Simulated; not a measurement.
# MoS2: response to strain, part 2 of 2

Aim: deform MoS2 (zz strain of +1 %) and compute stress, forces and field gradients with LAPW, PAW and all-electron datasets made for the crystal.

DFT PBEsol; a database cell (COD). «Crystal datasets» are all-electron PAW datasets made for this crystal. The steps go on from the part before.

### 5 All-electron PAW on datasets made for the crystal

File input.yaml:

```yaml
crystal:
  lattice:
    - [1.5815003568, 0.9130796567, 6.1845633]
    - [-1.5815003568, 0.9130796567, 6.1845633]
    - [0.0, -1.8261593134, 6.1845633]
  atoms:
    - { symbol: Mo, position: [0.0, 0.0, 0.0] }
    - { symbol: S, position: [0.7484, 0.7484, 0.7484] }
    - { symbol: S, position: [0.5849, 0.5849, 0.5849] }
kpoints:
  mp_grid: { grid: [13, 13, 13] }
scf:
  occupations: { method: fermi_dirac, width: 0.05 }
hamiltonian:
  xc: pbesol
  pseudopotentials: { kind: all_electron, datasets: crystal }
output:
  forces: true
  stress: true
  eigenvalues: true
  efg: { contact_densities: true }
```

The run is started by

```sh
$ dft run input.yaml --threads 1 --pin off --max-ram 6144MiB --backend cpu --events-out ev --progress --plain --runs-dir out
```

Standard output:

```text
basis.fft_grid_basis auto: the FFT boxes are laid along the combinations [[1, 0, -1], [0, 1, -1], [0, 0, 1]] of the cell's own vectors, 3.163, 3.163 and 6.449 Å long. The dense box has 18×18×40 points. Along the cell's own vectors, as sized, it would have 40×40×40, 4.94 times as many. Of the 6 symmetry operations that the crystal satisfies within crystal.symmetry.tolerance (time reversal apart; of a slab, those that keep its plane) the dense box along the cell's own vectors carries 6, and the one as laid loses 4 of those. basis.fft_grid_basis: typed keeps the cell's own vectors: state it where this run's energies or levels are differenced outside the engine with another run's, or held beside a run that keeps those vectors.
hamiltonian.pseudopotentials.datasets: crystal makes datasets for this crystal and solves the spheres of its atoms anew in each pass: cutoff 300.0 eV, the density's 1200.0 eV; for an error of 0.50 meV an atom under PBE, 1.5 meV for the cell; an energy difference from a run of another recipe may be off by several times the error for the cell, under r2SCAN by more, where some 0.1 meV an atom stays at smaller errors; S in spheres of 1.069 Å, 6 of its electrons in bands; Mo in spheres of 1.296 Å, 14 of its electrons in bands
band count auto-derived: 19 (N_el = 26.0; filled up to band 13; 17 by the electrons, moments and atoms)
Mo: output.efg is read without spin–orbit coupling, which moves field gradients at and beside such atoms by some per cent and up to a factor of two; PAW files take it under magnetization.noncollinear and magnetization.spin_orbit
Engine: dft
Pseudopotentials: kind: all_electron
Pseudopotential: Mo, paw, valence charge 14, recommended cutoff 300 eV (normal), Koelling and Harmon's equation, gaussian nucleus
Pseudopotential: S, paw, valence charge 6, recommended cutoff 300 eV (normal), Koelling and Harmon's equation, gaussian nucleus
Functional definition: PBEsol
  exchange = pbesol_x
  correlation = pbesol_c
Crystal: 3 atoms, lattice volume = 53.584 Å³
Basis set: ecut = 300 eV, 635 PW (Γ), FFT grids on a1−a3, a2−a3, a3, exchange–correlation on 36×36×80 points (8 copies of the dense FFT grid, shifted against one another)
Bands: 19, of which v1, the nominal top of the filled ones, is band 13 counted from 1 (12 counted from 0)
Symmetry: 6 space group operations
Space group: R3m (ITA 160), of the structure as read, at distance tolerance 3.8e-5 Å
k-points: 231 of 2197 (time reversal used)
Non-local potential: Mo, projectors of the file, l = 0: 2, l = 1: 2, l = 2: 2
Non-local potential: S, projectors of the file, l = 0: 1, l = 1: 1, l = 2: 2
PAW form: soft (Blöchl's): semilocal exchange-correlation on the pseudo side does not see the compensation charge
PAW one-centre angular grid: Mo, 590 points (default); XC on its mesh's 1863 points in the sphere
PAW one-centre angular grid: S, 110 points (default); XC on its mesh's 1905 points in the sphere
Initial density: superposition of atomic densities (neutral atoms: chi_scale 0, normalization atom)
Initial wavefunctions: pseudopotential atomic-orbital guess
Functional: x = pbesol(κ = 0.804, μ = 0.12345679012345678), c = pbesol(β = 0.046)
iter 1 solved again at ethr=2.58e-2 eV; its pass at ethr=1.00e-1 eV (dr2=6.71e0 eV) is discarded
SCF iter   1: F=—  HF=-131814.668129 eV  |F-HF|=—  |Δ(HF+E_count)|=         —  Δρ=9.33e-2  dr2=6.81e0  ethr=2.58e-2  ⟨swp⟩=2.0  Hψ=23243  notcnv=0
preconditioner: auto → none  [insulator: Δε(μ)=0.829 eV  Ē_g=10.537 eV  σ=0.050 eV  W_gap=1.00  n_scr=16 (ndim 8)  ℏωp=21.5 eV  f_vac=0.004  D(μ)=0.00/eV (n_scr^D=0)  ε∞_Penn≈5.2]
SCF iter   2: F=—  HF=-131815.650404 eV  |F-HF|=—  |Δ(HF+E_count)|=   9.82e-1  Δρ=1.21e-1  dr2=1.98e1  ethr=2.58e-2  ⟨swp⟩=3.9  Hψ=12751  notcnv=0  defer=3  recentre
SCF iter   3: F=—  HF=-131813.611699 eV  |F-HF|=—  |Δ(HF+E_count)|=    2.04e0  Δρ=5.00e-2  dr2=2.34e0  ethr=2.58e-2  ⟨swp⟩=3.9  Hψ=11426  notcnv=0  defer=2
iter 4 solved again at ethr=7.60e-5 eV; its pass at ethr=9.01e-3 eV (dr2=1.98e-2 eV) is discarded
SCF iter   4: F=—  HF=-131813.235744 eV  |F-HF|=—  |Δ(HF+E_count)|=   3.76e-1  Δρ=8.98e-3  dr2=2.10e-2  ethr=7.60e-5  ⟨swp⟩=3.8  Hψ=21400  notcnv=0  defer=91
SCF iter   5: F=—  HF=-131813.235659 eV  |F-HF|=—  |Δ(HF+E_count)|=   8.58e-5  Δρ=4.49e-3  dr2=1.83e-2  ethr=7.60e-5  ⟨swp⟩=3.2  Hψ=9138  notcnv=0  defer=38
SCF iter   6: F=—  HF=-131813.233702 eV  |F-HF|=—  |Δ(HF+E_count)|=   1.96e-3  Δρ=3.57e-4  dr2=6.57e-5  ethr=7.05e-5  ⟨swp⟩=2.9  Hψ=8904  notcnv=0  defer=30
SCF iter   7: F=—  HF=-131813.233721 eV  |F-HF|=—  |Δ(HF+E_count)|=   1.90e-5  Δρ=1.80e-4  dr2=2.47e-5  ethr=2.53e-7  ⟨swp⟩=3.5  Hψ=11024  notcnv=0  defer=13
SCF iter   8: F=—  HF=-131813.233742 eV  |F-HF|=—  |Δ(HF+E_count)|=   2.07e-5  Δρ=2.30e-4  dr2=1.21e-4  ethr=9.50e-8  ⟨swp⟩=3.3  Hψ=9586  notcnv=0  defer=4
SCF iter   9: F=—  HF=-131813.233718 eV  |F-HF|=—  |Δ(HF+E_count)|=   2.37e-5  Δρ=3.30e-5  dr2=1.15e-6  ethr=9.50e-8  ⟨swp⟩=3.0  Hψ=9190  notcnv=0  defer=4
SCF iter  10: F=—  HF=-131813.233718 eV  |F-HF|=—  |Δ(HF+E_count)|=   3.04e-7  Δρ=1.04e-5  dr2=1.26e-7  ethr=4.44e-9  ⟨swp⟩=3.0  Hψ=8332  notcnv=0  defer=4
SCF iter  11: F=-131813.233718 eV  HF=-131813.233718 eV  |F-HF|=1.08e-8  |Δ(HF+E_count)|=   1.88e-8  Δρ=3.76e-6  dr2=1.30e-8  ethr=4.84e-10  ⟨swp⟩=2.0  Hψ=7404  notcnv=0  defer=3
SCF 1 converged in 11 iterations: F = -131813.233715 eV  dr2 = 1.30e-8
  Residual-converged pass: ⟨swp⟩=3.4  Hψ=9880  notcnv=0  max |occ|·‖R‖ = 6.4e-6 eV (tolerance 6.5e-6 eV)  dr2=1.26e-8  dr2_onsite=4.17e-9  max |Δocc| = 5.6e-9
SCF converged after 11 iterations
Free energy (F): -131813.233715 eV
Harris-Foulkes:  -131813.233715 eV  (|F-HF|=1.08e-8)
Internal energy: -131813.233712 eV  (E = F + TS)
E sigma→0 (E₀):  -131813.233713 eV
Entropy (-TS):   -0.000002 eV (-0.001 meV/atom)
Past the cutoff: the bands carry plane waves up to 1.75 times it, of which those up to 1.5 times it add -0.000171 eV an atom, each by itself; the spheres take 0.000107 eV an atom off the energy for waves past 1.75 times it
By the cutoff:   a pressure is off by up to 0.005 GPa (1.2 times the spheres' own share and the shells' term, over an atom's volume, and 0.004 GPa: a bound that held against runs at twice the plane waves)
Past the cutoffs: a stress includes 0.0007 GPa for waves and charges beyond them, in addition to the slope of what the spheres take
In the spheres:  the bands' charges fall short by 3.6e-7 e at most (sound up to 1e-3)
Fermi energy:    12.603081 eV
--- Per-component energies (eV) ---
  The terms above E_closure are by the made datasets' own strengths, without shells solved beside the bands.
--- Forces (eV/Å), atoms counted from 1 ---
  atom   1  Mo     0.00000000     0.00000000    -0.00315305
  atom   2  S     -0.00000000     0.00000000     0.69606559
  atom   3  S      0.00000000    -0.00000000    -0.69292096
  max |Σ_I F_I| component: 8.42e-6 eV/Å
--- Stress (GPa, compression-positive) ---
        0.579295       0.000000       0.000000
        0.000000       0.579295      -0.000000
        0.000000      -0.000000       6.354307
  P = ⅓ Tr σ = 2.5043 GPa (25.043 kbar)
--- PAW observables at the nuclei: V_zz in 10²¹ V/m², potentials from the cell's mean, atoms counted from 1 ---
  atom   1  Mo V_zz =    -8.699669   η = 0.0000   by run symmetry: allowed
            electrostatic potential = -6349.402660 V   contact ρ = 594354.828814 e/Å³
  atom   2  S  V_zz =    -6.172663   η = 0.0000   by run symmetry: allowed
            electrostatic potential = -1635.046086 V   contact ρ = 19721.779083 e/Å³
  atom   3  S  V_zz =    -6.044629   η = 0.0000   by run symmetry: allowed
            electrostatic potential = -1635.042477 V   contact ρ = 19721.819595 e/Å³
--- Band table (eV; the first three rows and the last of 231) ---
  k-point 0: bands = ["-49.2809", "-23.4821", "-23.2523", "-23.2523", "-2.9774", "-1.1924", "5.1261", "8.5557", "8.5557", "9.7412", "9.7412", "10.9242", "11.0849", "14.2259", "14.2259", "14.7113", "14.7113"]
  k-point 1: bands = ["-49.2785", "-23.4773", "-23.2768", "-23.2578", "-2.8838", "-1.1661", "5.2324", "8.3617", "8.6540", "9.4106", "9.5947", "10.9738", "11.1787", "14.1498", "14.3890", "14.3961", "14.6084"]
  k-point 2: bands = ["-49.2718", "-23.4637", "-23.3443", "-23.2731", "-2.6150", "-1.0903", "5.5124", "7.9035", "8.7720", "8.9334", "9.2396", "10.9129", "11.1518", "13.8067", "14.2234", "14.3429", "14.7889"]
  k-point 230: bands = ["-49.2785", "-23.4773", "-23.2768", "-23.2578", "-2.6809", "-1.5192", "6.1163", "8.3493", "8.5369", "8.6413", "9.6186", "9.9202", "12.0763", "14.1688", "14.4460", "14.5041", "14.5192"]
```

Wall time 78 s (1 thread of Arm Neoverse V2, shared host); peak memory 1.4 GiB.

Result: pressure 2.50 GPa; gap on the k mesh 0.86 eV (an odd mesh misses the zone boundary); largest force 0.696 eV/Å; Vzz Mo1 -8.70 (η = 0.00), S2 -6.17 (η = 0.00), S3 -6.04 (η = 0.00) (10²¹ V/m²).

### 6 Stress and forces compared

Stress (GPa, compression positive):

| method | xx | yy | zz | yz | xz | xy |
| --- | --- | --- | --- | --- | --- | --- |
| LAPW | 0.58 | 0.58 | 6.36 | 0.00 | 0.00 | 0.00 |
| PAW | 0.56 | 0.56 | 6.35 | 0.00 | 0.00 | 0.00 |
| crystal datasets | 0.58 | 0.58 | 6.35 | 0.00 | 0.00 | 0.00 |

Forces (eV/Å):

| atom | LAPW x | LAPW y | LAPW z | PAW x | PAW y | PAW z | crystal datasets x | crystal datasets y | crystal datasets z |
| --- | --- | --- | --- | --- | --- | --- | --- | --- | --- |
| Mo1 | 0.000 | 0.000 | -0.003 | 0.000 | 0.000 | -0.003 | 0.000 | 0.000 | -0.003 |
| S2 | 0.000 | 0.000 | 0.696 | 0.000 | 0.000 | 0.696 | 0.000 | 0.000 | 0.696 |
| S3 | 0.000 | 0.000 | -0.693 | 0.000 | 0.000 | -0.692 | 0.000 | 0.000 | -0.693 |

| method | pressure (GPa) | gap on the k mesh (eV) | largest force (eV/Å) | Vzz Mo1 (10²¹ V/m²) | Vzz S2 (10²¹ V/m²) | Vzz S3 (10²¹ V/m²) | SCF cycles, all passes |
| --- | --- | --- | --- | --- | --- | --- | --- |
| LAPW | 2.51 | 0.86 | 0.696 | – | – | – | 10 |
| PAW | 2.49 | 0.86 | 0.696 | -8.64 | -6.18 | -6.06 | 8 |
| crystal datasets | 2.50 | 0.86 | 0.696 | -8.70 | -6.17 | -6.04 | 11 |

### 7 Summary of results

What follows sums up all 2 parts.

| quantity | value |
| --- | --- |
| pressure | LAPW 2.51, PAW 2.49, crystal datasets 2.50 GPa |
| largest shear or deviatoric stress (LAPW) | 3.85 GPa |

In words: The largest part of the stress beyond the pressure is 3.85 GPa in size, in the zz component; the atoms are carried along and not relaxed. No run of the undeformed cell stands beside it, so the pressure holds what the given cell had before the change. PAW: stress within 0.02 GPa of LAPW, forces within 1 meV/Å. Crystal datasets: stress within 0.01 GPa of LAPW, forces within 1 meV/Å.
